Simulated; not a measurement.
# H on Sb (Antimony) (001)

This session takes Sb (Antimony) and sets out to prepare the clean (001) slab, then find where and how strongly H adsorbs.

Program: an electronic-structure code. Level of theory: DFT r2SCAN, scalar-relativistic, plane waves, PAW. These are calculated values, not measurements.

1 further run of the same task is left out (set aside as unsound or not needed).

**1. Starting point**

The structure is trigonal, space group R-3m (No. 166). The conventional cell has a = 4.341 Å, b = 4.341 Å, c = 11.608 Å, α = 90.00°, β = 90.00°, γ = 120.00°. Around Sb (site symmetry 3m) lie 3 Sb at 2.92 Å.

Coordinates:

```cif
data_structure
_symmetry_space_group_name_H-M 'R-3m:H'
_symmetry_Int_Tables_number 166
_cell_length_a 4.3410
_cell_length_b 4.3410
_cell_length_c 11.6083
_cell_angle_alpha 90.000
_cell_angle_beta 90.000
_cell_angle_gamma 120.000
_cell_volume 189.44
loop_
_atom_site_label
_atom_site_type_symbol
_atom_site_symmetry_multiplicity
_atom_site_Wyckoff_symbol
_atom_site_fract_x
_atom_site_fract_y
_atom_site_fract_z
_atom_site_occupancy
Sb1 Sb 6 c 0.33333 0.66667 0.89807 1
```

This cell was relaxed beforehand with the same method: volume 31.57 Å³/atom, gap on the mesh none (metal).

**2. Cutting the slab**

Planes are indexed in the bulk's conventional cell (R-3m (No. 166)), a = 4.341 Å, b = 4.341 Å, c = 11.608 Å, α = 90.00°, β = 90.00°, γ = 120.00°.

A (001) slab, 5.4 Å thick as cut, with 17 Å of vacuum; its outer planes are Sb (top) and Sb (bottom).

The slab as cut. Its planes from the bottom up:

```tsv
plane	atoms per cell	height over the lowest (Å)
1	Sb	0.00
2	Sb	1.50
3	Sb	3.87
4	Sb	5.37
```

**3. Relaxing the clean slab**

The input, input.yaml:

```yaml
crystal:
  lattice:
    - [4.3410112362, 0.0, 0.0]
    - [-2.1705056181, 3.7594260087, 0.0]
    - [0.0, 0.0, 22.3722810559]
  atoms:
    - { symbol: Sb, position: [0.3333333333, 0.6666666667, 0.3799344367] }
    - { symbol: Sb, position: [0.6666666667, 0.3333333333, 0.4471091715] }
    - { symbol: Sb, position: [0.0, 0.0, 0.5528908285] }
    - { symbol: Sb, position: [0.3333333333, 0.6666666667, 0.6200655633] }
basis:
  ecutwfc: 500
kpoints:
  mp_grid: { grid: [9, 9, 1] }
hamiltonian:
  xc: r2scan
scf:
  occupations: { method: gaussian, width: 0.1 }
output:
  forces: true
  eigenvalues: true
  write_density: true
  write_potential: true
  elf: true
  volumetric_format: npy
relax:
  adjacent_minimum: "off"
  f_tol: 0.03
  max_steps: 70
  constraints: [{ sites: [0, 1] }]
efield:
  axis: 3
  dipole_correction: true
```

Command:

```
$ dft run input.yaml --threads 2 --pin off --max-ram 5120MiB --backend cpu --events-out ev --progress --plain --runs-dir out
```

Standard output:

```text
Warning: RAYON_NUM_THREADS=2 ignored (pool sized by the plan → 2); use --threads N
Engine: dft, aarch64-unknown-linux-gnu
Pseudopotentials: kind: paw
Pseudopotential: Sb, paw, valence charge 15, recommended cutoff 500 eV (meta_gga), Sb.paw
Functional definition: r2SCAN
  parameter k0 = 0.174
  parameter k1 = 0.065
  parameter a1 = 4.9479
  exchange = r2scan_x(k0 = k0, k1 = k1, a1 = a1)
  correlation = r2scan_c
Crystal: 4 atoms, lattice volume = 365.109 Å³
Basis set: ecut = 500 eV, 9171 PW (Γ), exchange–correlation on 128×128×720 points (64 copies of the dense FFT grid, shifted against one another)
Bands: 36, of which v1, the nominal top of the filled ones, is band 30 counted from 1 (29 counted from 0)
Symmetry: 6 space group operations
k-points: 12 of 81 (time reversal used)
Non-local potential: Sb, projectors of the file, l = 0: 2, l = 1: 2, l = 2: 2, l = 3: 2
PAW form: soft (Blöchl's): semilocal exchange-correlation on the pseudo side does not see the compensation charge
PAW frozen core: Sb, regenerated for the run's functional (the file was generated under x = pbe(κ = 0.804, μ = 0.2195149727645171), c = pbe(β = 0.06672455060314922))
PAW one-centre angular grid: Sb, 590 points (default); XC on 160 Gauss nodes
Initial density: superposition of atomic densities (neutral atoms: chi_scale 0, normalization atom), corrected by the library's trained network
Initial wavefunctions: pseudopotential atomic-orbital guess
Functional: x = r2scan, c = r2scan; τ floored in thin density (d = 2e-4 eV/Å³)
SCF iter   1: F=—  HF=-25996.196093 eV  |F-HF|=—  |Δ(HF+E_count)|=         —  Δρ=3.19e-3  dr2=4.66e-2  dr2_τ=4.77e-3  ethr=1.77e-3  p=-0.000 e·Å  D=-2.67e-14 V/Å  ΔV_dip=0.00 eV  dr2_dipole=2.74e-9  V_vac-E_F(+/−)=4.33/4.33 eV  ⟨swp⟩=9.8  Hψ=2131  notcnv=0
efield: sawtooth ramp at fractional position 0.9500 (placed from the atoms, in the widest stretch of the axis that holds none; the zero of the levels goes with the place), width 0.1000; the density the first Hamiltonian is built on has a dipole p = -0.000 e·Å; the dipole correction subtracts the counter field D = -2.67e-14 V/Å, which shifts the + side's vacuum level by +0.00 eV against the − side's; the planar-averaged density in the ramp window peaks in size at 1.1e-5 e/Å³
preconditioner: auto → LDOS  [metal: Δε(μ)=0.116 eV  Ē_g=7.818 eV  σ=0.100 eV  W_gap=0.50  n_scr=68 (ndim 8)  ℏωp=8.7 eV  f_vac=0.600  D(μ)=0.42/eV (n_scr^D=2)  β→1.0]
SCF iter   2: F=—  HF=-25996.239622 eV  |F-HF|=—  |Δ(HF+E_count)|=   4.35e-2  Δρ=2.69e-3  dr2=1.72e-1  dr2_τ=8.12e-4  ethr=7.76e-5  p=-0.000 e·Å  D=-1.75e-5 V/Å  ΔV_dip=0.00 eV  dr2_dipole=6.28e-8  V_vac-E_F(+/−)=4.56/4.56 eV  ⟨swp⟩=3.0  Hψ=1001  notcnv=0  defer=17
SCF iter   3: F=—  HF=-25996.214199 eV  |F-HF|=—  |Δ(HF+E_count)|=   2.54e-2  Δρ=9.03e-4  dr2=2.45e-2  dr2_τ=8.76e-5  ethr=7.76e-5  p=0.000 e·Å  D=1.32e-5 V/Å  ΔV_dip=-0.00 eV  dr2_dipole=6.81e-9  V_vac-E_F(+/−)=4.30/4.30 eV  ⟨swp⟩=3.0  Hψ=748  notcnv=0  defer=17
SCF iter   4: F=—  HF=-25996.210654 eV  |F-HF|=—  |Δ(HF+E_count)|=   3.55e-3  Δρ=2.47e-4  dr2=3.87e-4  dr2_τ=1.50e-5  ethr=4.09e-5  p=0.000 e·Å  D=1.96e-6 V/Å  ΔV_dip=-0.00 eV  dr2_dipole=1.88e-9  V_vac-E_F(+/−)=4.35/4.35 eV  ⟨swp⟩=2.0  Hψ=471  notcnv=0  defer=17
SCF iter   5: F=—  HF=-25996.210674 eV  |F-HF|=—  |Δ(HF+E_count)|=   1.99e-5  Δρ=4.97e-5  dr2=1.06e-5  dr2_τ=5.52e-7  ethr=6.44e-7  p=-0.000 e·Å  D=-3.30e-6 V/Å  ΔV_dip=0.00 eV  dr2_dipole=3.41e-9  V_vac-E_F(+/−)=4.35/4.35 eV  ⟨swp⟩=2.0  Hψ=793  notcnv=0  defer=16
SCF iter   6: F=-25996.210674 eV  HF=-25996.210674 eV  |F-HF|=1.41e-7  |Δ(HF+E_count)|=   3.84e-7  Δρ=9.99e-6  dr2=4.90e-7  dr2_τ=1.11e-8  ethr=1.77e-8  p=0.000 e·Å  D=4.95e-6 V/Å  ΔV_dip=-0.00 eV  dr2_dipole=5.43e-9  V_vac-E_F(+/−)=4.35/4.35 eV  ⟨swp⟩=17.2  Hψ=4089  notcnv=0
SCF 1 converged in 6 iterations: F = -25996.210674 eV  dr2 = 4.90e-7
relax step   1: F+E_penalty+E_count = -25996.21067390 eV  Δ(F+E_penalty+E_count) = +0.000e0 eV  max|allowed force component| = 3.338e-2 eV/Å  Δτ_max = 0.0000 Å  (6 SCF iters, dr2 threshold 2.25e-5 eV, accepted)
[... 15 lines left out ...]
relax step   2: F+E_penalty+E_count = -25996.21080563 eV  Δ(F+E_penalty+E_count) = -1.317e-4 eV  max|allowed force component| = 5.722e-2 eV/Å  Δτ_max = 0.0337 Å  (9 SCF iters, accepted)
[... 10 lines left out ...]
relax step   3: F+E_penalty+E_count = -25996.21102021 eV  Δ(F+E_penalty+E_count) = -2.146e-4 eV  max|allowed force component| = 1.084e-2 eV/Å  Δτ_max = 0.0080 Å  (7 SCF iters, accepted)
iter 1 solved again at ethr=1.56e-11 eV; its pass at ethr=3.10e-3 eV (dr2=9.35e-9 eV) is discarded
SCF iter   1: F=—  HF=-25996.211020 eV  |F-HF|=—  |Δ(HF+E_count)|=         —  Δρ=6.85e-7  dr2=9.26e-9  dr2_τ=8.93e-11  ethr=1.56e-11  p=0.000 e·Å  D=1.41e-4 V/Å  ΔV_dip=-0.00 eV  dr2_dipole=4.61e-12  V_vac-E_F(+/−)=4.34/4.34 eV  ⟨swp⟩=1.0  Hψ=1757  notcnv=0
efield: sawtooth ramp at fractional position 0.9500 (kept from the solve that this one continues, or follows in the run), width 0.1000; the density the first Hamiltonian is built on has a dipole p = 0.000 e·Å; the dipole correction subtracts the counter field D = 1.41e-4 V/Å, which shifts the + side's vacuum level by -0.00 eV against the − side's; the planar-averaged density in the ramp window peaks in size at 8.9e-8 e/Å³
preconditioner: auto → LDOS  [metal: Δε(μ)=0.110 eV  Ē_g=7.807 eV  σ=0.100 eV  W_gap=0.47  n_scr=68 (ndim 8)  ℏωp=8.7 eV  f_vac=0.598  D(μ)=0.44/eV (n_scr^D=2)  β→1.0]
SCF iter   2: F=-25996.211020 eV  HF=-25996.211020 eV  |F-HF|=4.62e-8  |Δ(HF+E_count)|=   7.22e-9  Δρ=1.17e-6  dr2=4.99e-8  dr2_τ=1.33e-10  ethr=1.54e-11  p=0.000 e·Å  D=1.37e-4 V/Å  ΔV_dip=-0.00 eV  dr2_dipole=1.03e-10  V_vac-E_F(+/−)=4.34/4.34 eV  ⟨swp⟩=9.1  Hψ=2599  notcnv=0
SCF 4 converged in 2 iterations: F = -25996.211020 eV  dr2 = 4.99e-8
WARN: The output density's exchange-correlation potential varies sharply where the density is thin. Do not read a vacuum level from v_tot or v_xc, or from such a field of the output density. On a cell that repeats whose density bears no net charge and no dipole along the vacuum's axis use v_es (v_loc + v_h of the components); under efield.dipole_correction with no amplitude use v_es + v_field, which holds any external_charges[].barrier, or the levels of the report's work_function block, which leave it out; under a non-zero efield.amplitude the vacuum is tilted and has no level; on a cell that repeats and bears such a dipole with no correction it is tilted too, and efield.dipole_correction with no amplitude gives each side of its ramp a level where efield: is served; in a cell that repeats whose density bears a net charge (total_charge, or a fill off its count) it is curved and has none; of a slab under crystal.periodic whose density bears no net charge use v_es, which has a level on each side, short of where the two are joined; of another it falls or rises all the way out and has none; of a slab beside external_charges read slab_vacuum_level instead, which it has where they leave it neutral. The grid or the basis barely resolves most such structure, and the values can differ between equally converged runs; as a rule a tighter scf.convergence.dr2_threshold does not remove it. Where the density itself ripples (under the LDA too) a higher basis.ecutwfc lessens it. The files hold the spikes' plane waves up to the density's cutoff. Files: v_tot_of_output_density and the like, and their columns of v_z.tsv (output.write_potential); v_xc_of_output_density and the like, and their columns of v_comp_z.tsv (output.write_potential_components). Measured: with its Gaussian average of σ = 0.25 Å subtracted twice, the exchange-correlation potential is over 0.1 eV at 3381 of the grid points where the equally averaged density (valence and model cores) is under 1e-3 e/Å³, and 0.861 eV at the most among them, at an averaged density of 7.9e-4 e/Å³. The input density's (outcome.potential() and, of a run that writes arrays, v_tot and v_xc) is over 0.1 eV, so measured, at 3076 points of its own thin density, 0.858 eV at the most. See output.write_potential in the manual, Limitations
SCF converged after 2 iterations
Free energy (F): -25996.211020 eV
Harris-Foulkes:  -25996.211020 eV  (|F-HF|=4.62e-8)
Internal energy: -25996.208839 eV  (E = F + TS)
E sigma→0 (E₀):  -25996.209930 eV
Entropy (-TS):   -0.002181 eV (-0.545 meV/atom)
Fermi energy:    0.400392 eV
Dipole field:    D = 0.000127 V/Å  (p = 0.000256 e·Å, saw-weighted, corrected)
Work function:   Φ+ = 4.3381 eV   Φ− = 4.3409 eV
Levels:          The Fermi level and band energies are counted from a zero that moves with the ramp; work functions are not
--- Per-component energies (eV) ---
  E_band       = -1286.397715
  E_kinetic    = 820.900998
  E_local      = -40097.569666  (includes V_loc(G=0)·N_el)
  E_nonlocal   = 1451.305710
  E_hartree    = 19472.260481
  E_xc         = -506.441919
  E_vxc        = -407.407916  (∫ρ·V_xc dr)
  E_paw        = -18407.168496  (= ΣΔE_a)
  E_vpaw       = -2026.227249  (= ΣTr[D̂ρ^β])
  E_aug_tail   = -0.000003  (compensation charges beyond the density's cutoff)
  E_vtau       = 28.107052  (kinetic-family band-sum trace: ∫τ·v_τ [+ j·A + Jᵃ·Aᵃ] dr)
  E_efield     = 0.000000  (sawtooth field / dipole correction)
  E_vefield    = -0.000088  (∫n·V_field dr)
  E_ewald      = 11268.479906
  E_core_change = 2.024148  (= ΣΔE_core)
  E_smearing   = -0.002181  (= −TS)
  E_closure    = 0.000000  (closes the sum)
  Σ components = -25996.211020   (vs F -25996.211020, Δ=0.00e0)
--- Forces (eV/Å), atoms counted from 1 ---
  atom   1  Sb     0.00000000    -0.00000000    -0.03112221
  atom   2  Sb    -0.00000000    -0.00000000     0.02728426
  atom   3  Sb     0.00000000     0.00000000     0.01082518
  atom   4  Sb    -0.00000000     0.00000000    -0.00698386
  max |Σ_I F_I| component: 3.36e-6 eV/Å
--- Band table (eV; the first three rows and the last of 12) ---
  k-point 0: bands = ["-29.8041", "-29.8041", "-29.7779", "-29.7779", "-29.7374", "-29.7374", "-29.7300", "-29.7300", "-29.7082", "-29.6947", "-29.5457", "-29.5457", "-29.5425", "-29.5425", "-29.4981", "-29.4963", "-29.4864", "-29.4864", "-29.4797", "-29.4797", "-12.2174", "-11.5128", "-7.5577", "-5.6688", "-1.2525", "-1.2525", "-1.0698", "-0.9967", "-0.9967", "0.1523", "0.4089", "1.4766", "1.4766", "2.2293", "2.5875", "2.5875"]
[... 3 lines left out ...]
--- Relaxed structure (3 steps of the walk, 3 accepted, 0 SCFs on fresh bases) ---
  F+E_penalty+E_count = -25996.21102021 eV   max|allowed force component| = 1.084e-2 eV/Å
  atoms:
    - { symbol: Sb, position: [0.33333333333333326, 0.6666666666666665, 0.3799344367] }
    - { symbol: Sb, position: [0.6666666666666667, 0.33333333333333326, 0.44710917149999996] }
    - { symbol: Sb, position: [-1.850371707600888e-17, -2.3129646347434477e-17, 0.5538049515118425] }
    - { symbol: Sb, position: [0.33333333333333326, 0.6666666666666665, 0.6212171911706035] }
```

Wall time 71 s (2 threads of Arm Neoverse V1, shared host); peak memory 1.3 GiB.

The steps of the relaxation:

```csv
step,E - E(step 1) (eV/cell),largest force component (eV/Å)
1,0.0000,0.0334
2,-0.0001,0.0572
3,-0.0003,0.0108
```

Step 1 is the start.

The cell repeats along c, and a dipole correction in the vacuum removes the field between the copies.

Atoms 1, 2 (counted from 1; the input counts from 0) are held at their places.

From the log: work function 4.34 eV; gap on the mesh 0.11 eV, too small against the smearing to count.

Plane-averaged electrostatic potential energy of an electron across the slab, counted from the Fermi level:

(z (Å), V (eV)): (2.73, 4.34), (2.98, 4.34), (3.48, 4.34), (3.73, 4.34), (4.23, 4.34), (4.47, 4.34), (4.72, 4.34), (5.22, 4.33), (5.47, 4.33), (5.97, 4.29), (6.21, 4.25), (6.46, 4.16), (6.96, 3.64), (7.21, 3.00), (7.71, -0.41), (7.95, -2.54), (8.45, -4.81), (8.70, -5.16), (8.95, -5.36), (9.45, -5.49), (9.69, -5.23), (10.19, -4.48), (10.44, -3.42), (10.69, -1.74), (11.19, 1.04), (11.43, 0.27), (11.93, -3.30), (12.18, -4.41), (12.43, -4.97), (12.93, -5.42), (13.17, -5.59), (13.67, -5.16), (13.92, -4.85), (14.17, -4.11), (14.67, -0.65), (14.91, 1.54), (15.41, 3.59), (15.66, 3.95), (16.16, 4.24), (16.41, 4.29), (16.65, 4.31), (17.15, 4.33), (17.40, 4.33), (17.90, 4.34), (18.15, 4.34), (18.39, 4.34), (18.89, 4.34), (19.14, 4.34), (19.64, 4.34), (19.89, 4.34)

Density in a lattice plane of the grid's cell (edges 4.34 and 22.37 Å, at 0.667 of the third edge), which holds Sb.

Ten even steps from '0' (0.00 e/Å³) to '9' (6.88 e/Å³):
```
000000
000000
000000
000000
000000
000000
003000
018100
000000
000000
000000
019100
003000
000000
000000
000000
000000
000000
000000
000000
```
Columns run along the first of these edges and rows up along the second, over one cell in 6 and 20 even steps from the bottom left corner. Atoms in the plane (fractional): Sb at (0.33, 0.38), Sb at (0.33, 0.62).

ELF in the same plane.

Ten even steps from ' ' (0.00) to '@' (0.86):
```
            
            
            
            
  ::==::    
--@@@@@@--  
**++::++++  
**--  --**--
++==--==++==
..      ..--
++==--==++==
**--  --**--
**++::++++  
--@@@@@@--  
  ::--::    
            
            
            
            
            
```
Columns run along the first of these edges and rows up along the second, over one cell in 6 and 20 even steps from the bottom left corner. Atoms in the plane (fractional): Sb at (0.33, 0.38), Sb at (0.33, 0.62).

Both are smooth fields of the valence electrons: close to the nuclei they are not physical.

The highest ELF values outside the cores: 0.87 outside the outer layer, 1.7 Å from Sb; 0.87 beside Sb, off the lines to its neighbours, 1.7 Å from Sb; 0.71 on the Sb–Sb line, 1.4 Å from Sb.

**4. Start: H, top (Sb)**

The input, input.yaml:

```yaml
crystal:
  lattice:
    - [4.3410112362, 0.0, 0.0]
    - [-2.1705056181, 3.7594260087, 0.0]
    - [0.0, 0.0, 24.3722810559]
  atoms:
    - { symbol: Sb, position: [0.3333333333, 0.6666666667, 0.3487568513] }
    - { symbol: Sb, position: [0.6666666667, 0.3333333333, 0.4104191981] }
    - { symbol: Sb, position: [0.0, 0.0, 0.508359476] }
    - { symbol: Sb, position: [0.3333333333, 0.6666666667, 0.5702398379] }
    - { symbol: H, position: [0.3333333333, 0.6666666667, 0.6399912081] }
basis:
  ecutwfc: 500
kpoints:
  mp_grid: { grid: [9, 9, 1] }
hamiltonian:
  xc: r2scan
scf:
  occupations: { method: gaussian, width: 0.1 }
output:
  forces: true
  eigenvalues: true
  write_density: true
  write_potential: true
  elf: true
  volumetric_format: npy
relax:
  adjacent_minimum: "off"
  f_tol: 0.03
  max_steps: 70
  constraints: [{ sites: [0, 1] }]
efield:
  axis: 3
  dipole_correction: true
```

Command:

```
$ dft run input.yaml --threads 2 --pin off --max-ram 5120MiB --backend cpu --events-out ev --progress --plain --runs-dir out
```

Standard output, cut to the lines that bear on the results:

```text
Warning: RAYON_NUM_THREADS=2 ignored (pool sized by the plan → 2); use --threads N
[...]
[... 2 set-up lines as earlier in the session ...]
Pseudopotential: H, paw, valence charge 1, recommended cutoff 500 eV (meta_gga), H.paw
[... 1 set-up line as earlier in the session ...]
[...]
Crystal: 5 atoms, lattice volume = 397.749 Å³
Basis set: ecut = 500 eV, 10007 PW (Γ), exchange–correlation on 128×128×720 points (64 copies of the dense FFT grid, shifted against one another)
Bands: 37, of which v1, the nominal top of the filled ones, is band 31 counted from 1 (30 counted from 0)
[... 1 set-up line as earlier in the session ...]
Space group: P3m1 (ITA 156), of the structure as read, at distance tolerance 7.4e-5 Å
k-points: 12 of 81 (time reversal used)
[...]
SCF iter   1: F=—  HF=-26010.665092 eV  |F-HF|=—  |Δ(HF+E_count)|=         —  Δρ=3.50e-3  dr2=3.22e-1  dr2_τ=7.84e-3  ethr=1.77e-3  p=0.094 e·Å  D=4.27e-2 V/Å  ΔV_dip=-1.04 eV  dr2_dipole=1.17e-1  V_vac-E_F(+/−)=3.35/4.39 eV  ⟨swp⟩=10.4  Hψ=2206  notcnv=0
[...]
WARN: The output density's exchange-correlation potential varies sharply where the density is thin. Do not read a vacuum level from v_tot or v_xc, or from such a field of the output density. On a cell that repeats whose density bears no net charge and no dipole along the vacuum's axis use [...]
Work function:   Φ+ = 3.6194 eV   Φ− = 4.2209 eV
Levels:          The Fermi level and band energies are counted from a zero that moves with the ramp; work functions are not
[...]
--- Forces (eV/Å), atoms counted from 1 ---
  atom   1  Sb     0.00000000     0.00000000    -0.14762334
  atom   2  Sb    -0.00000000    -0.00000000     0.14880205
  atom   3  Sb     0.00000000     0.00000000    -0.00048261
  atom   4  Sb     0.00000000    -0.00000000     0.00011831
  atom   5  H      0.00000000    -0.00000000    -0.00080131
[...]
--- Band table (eV; the first three rows and the last of 12) ---
[...]
--- Relaxed structure (5 steps of the walk, 5 accepted, 0 SCFs on fresh bases) ---
  F+E_penalty+E_count = -26010.69129254 eV   max|allowed force component| = 8.232e-4 eV/Å
  atoms:
    - { symbol: Sb, position: [0.33333333333333326, 0.6666666666666665, 0.3487568513] }
    - { symbol: Sb, position: [0.6666666666666667, 0.33333333333333326, 0.4104191981] }
    - { symbol: Sb, position: [-1.572128691961867e-17, -3.88440606715796e-17, 0.5007042637056031] }
    - { symbol: Sb, position: [0.33333333333333326, 0.6666666666666665, 0.5620672907524692] }
    - { symbol: H, position: [0.33333333333333326, 0.6666666666666665, 0.634380876064942] }
```

Run time: 2.2 min. Hardware: 2 threads of Arm Neoverse V1, shared host; peak memory 1.3 GiB.

The steps of the relaxation:

| step | energy from step 1 (eV/cell) | largest force component (eV/Å) |
| --- | --- | --- |
| 1 | 0.0000 | 0.8609 |
| 2 | -0.0321 | 0.2759 |
| 3 | -0.0359 | 0.0665 |
| 4 | -0.0372 | 0.0158 |
| 5 | -0.0374 | 0.0008 |

Step 1 is the start.

From the log: work function 3.62 eV (top face), 4.22 eV (bottom face); dipole along +c 0.054 e·Å per cell.

Density in a lattice plane of the grid's cell (edges 4.34 and 24.37 Å, at 0.667 of the third edge), which holds Sb and H.

Ten even steps from ' ' (0.00 e/Å³) to '@' (19.81 e/Å³):
```
            
            
            
            
            
            
            
            
    **      
            
            
            
    @@      
            
            
            
            
            
            
            
```
Columns run along the first of these edges and rows up along the second, over one cell in 6 and 20 even steps from the bottom left corner. Atoms in the plane (fractional): Sb at (0.33, 0.35), Sb at (0.33, 0.56), H at (0.33, 0.63).

ELF in the same plane.

Values, 12 rows by 6 columns:
```
0.00 0.00 0.00 0.00 0.00 0.00
0.00 0.00 0.00 0.00 0.00 0.00
0.00 0.01 0.02 0.01 0.00 0.00
0.21 0.97 1.00 0.97 0.24 0.00
0.45 0.33 0.07 0.33 0.43 0.08
0.40 0.22 0.25 0.21 0.40 0.44
0.43 0.30 0.30 0.30 0.42 0.43
0.50 0.34 0.03 0.35 0.49 0.09
0.06 0.43 0.58 0.44 0.06 0.00
0.00 0.00 0.00 0.00 0.00 0.00
0.00 0.00 0.00 0.00 0.00 0.00
0.00 0.00 0.00 0.00 0.00 0.00
```
Columns run along the first of these edges and rows up along the second, over one cell in 6 and 12 even steps from the bottom left corner. Atoms in the plane (fractional): Sb at (0.33, 0.35), Sb at (0.33, 0.56), H at (0.33, 0.63).

Both are smooth fields of the valence electrons: close to the nuclei they are not physical.

Outside the cores ELF peaks at 1.00 at H; 0.85 outside the outer layer, 1.7 Å from Sb; 0.68 on the Sb–Sb line, 1.4 Å from Sb.

[end of part 1 of 2]
